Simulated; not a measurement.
The system is ZnNi.

```
Zn Ni
1.0
     2.90830    0.00000    0.00000
     0.00000    2.90830    0.00000
     0.00000    0.00000    2.90830
Zn Ni
1 1
Cartesian
  1.4542 1.4542 1.4542
  0.0000 0.0000 0.0000
```

- Program: an electronic-structure code
- Task: relaxation of cell and atoms
- Functional: PBEsol
- Dispersion: D4
- Potentials or basis: all-electron LAPW, scalar-relativistic
- Basis error allowed: 0.001 eV/atom
- k mesh: 9 × 9 × 9
- Occupations: fermi-dirac, width 0.1 eV
- Fixed moment: 0 μB
- Hubbard terms: Ni d U = 6.2 eV

At the start: volume 12.30 Å³/atom.

Problem. How do energy, volume and symmetry change on relaxing?

Solution. Over 5 steps the energy falls by 53.6 meV/atom and the volume is 11.17 Å³/atom (-9.2 %); space group Pm-3m (No. 221, to 0.05 Å).

The path:
```csv
step,energy change (eV),largest force (eV/Å),volume (Å³)
1,0.0000,0.0000,24.60
2,-0.0878,0.0000,23.24
3,-0.1061,0.0000,22.12
4,-0.1072,0.0000,22.34
5,-0.1072,0.0000,22.34
```

Final structure:
```yaml
crystal:
  lattice:
    - [2.81622, 0.00000, 0.00000]
    - [0.00000, 2.81622, 0.00000]
    - [0.00000, 0.00000, 2.81622]
  atoms:
    - { symbol: Zn, position: [0.50000, 0.50000, 0.50000] }
    - { symbol: Ni, position: [0.00000, 0.00000, 0.00000] }
```

Caveat: the magnetic state may not be the lowest; U is the effective U less J, on atomic orbitals that reach past the spheres; the total moment is fixed, so each spin has its own Fermi level; the U is typed as a test and isn't derived for this compound.

The PBEsol+D4+U cell relaxation behind this (2 atoms in its input) took 24 s of wall time on 2 threads of Arm Neoverse V2, with a peak memory of 0.44 GiB. The command was `dft run input.yaml --threads 2 --pin off --max-ram 6144MiB --backend cpu --events-out ev --progress --plain --runs-dir out`. The host was shared with other jobs. The program was a development build.
